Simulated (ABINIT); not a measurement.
Wanted: an ASE script for an ABINIT 10.8.3 (patched build) run.

- Task: single point
- Functional: PBE
- Potentials or basis: JTH PAW PBE v2.0
- Cutoff: 463 eV
- k mesh: 11 × 11 × 5
- Occupations: fermi-dirac, width 0.05 eV
- Spin: no spin polarisation
- Fine-grid cutoff: 925.187 eV

TcB:

```
Tc B
1.0
     2.87543    0.00000    0.00000
    -1.43772    2.49020    0.00000
     0.00000    0.00000    5.94586
Tc B
2 2
Direct
  0.00000 0.00000 0.50000
  0.00000 0.00000 0.00000
  0.33333 0.66667 0.25000
  0.66667 0.33333 0.75000
```

The cell comes from a database or a generator and needn't be the stable form of this composition.

These files were run (other wordings do the same):

run.py

```python
import json, os
import numpy as np
from ase.units import GPa
from ase.calculators.abinit import Abinit, AbinitProfile
from ase import Atoms

atoms = Atoms(['Tc', 'Tc', 'B', 'B'],
              cell=[[2.8754319312, 0.0, 0.0], [-1.4377159656, 2.4901970993, 0.0], [0.0, 0.0, 5.945857]],
              scaled_positions=[[0.0, 0.0, 0.5], [0.0, 0.0, 0.0], [0.3333333333, 0.6666666667, 0.25], [0.6666666667, 0.3333333333, 0.75]],
              pbc=True)

profile = AbinitProfile(command='abinit', pp_paths=[os.path.abspath('pseudos')])
params = dict(
    pps='pawxml', xc='PBE',
    ecut=462.5936,
    pawecutdg=925.1871,
    pawxcdev=0,
    kptopt=1,
    ngkpt=[11, 11, 5],
    nshiftk=1,
    shiftk=[0.0, 0.0, 0.0],
    ixc=11,
    nband=22,
    occopt=3,
    tsmear=0.05,
    nstep=100,
    tolvrs=1e-09,
    prtwf=0,
    prtden=0,
)

atoms.calc = Abinit(profile=profile, directory='run', **params)
energy = atoms.get_potential_energy()
forces = atoms.get_forces()
stress = atoms.get_stress()
print(f'energy {energy:.6f} eV')
print('forces (eV/A)')
print(np.round(forces, 5))
print('stress (GPa, Voigt, tension positive)', np.round(stress / GPa, 4))
json.dump(dict(energy=energy, forces=forces.tolist(), stress=stress.tolist(), cell=atoms.cell.tolist(), frac=atoms.get_scaled_positions(wrap=False).tolist()), open('results.json', 'w'))
```

Potentials or basis: JTH PAW PBE v2.0.

Launch:

```bash
$ python run.py
```

Results of the run:

```json
{
  "Pressure": "-2.3 GPa",
  "Band gap on the k mesh": "none (metal or under the smearing width)",
  "Valence electrons inside the program's atomic spheres": "Tc 12.54; B 1.75"
}
```

It took 36 s on 1 thread of Arm Neoverse V2, on a shared host, peak memory 0.13 GiB.
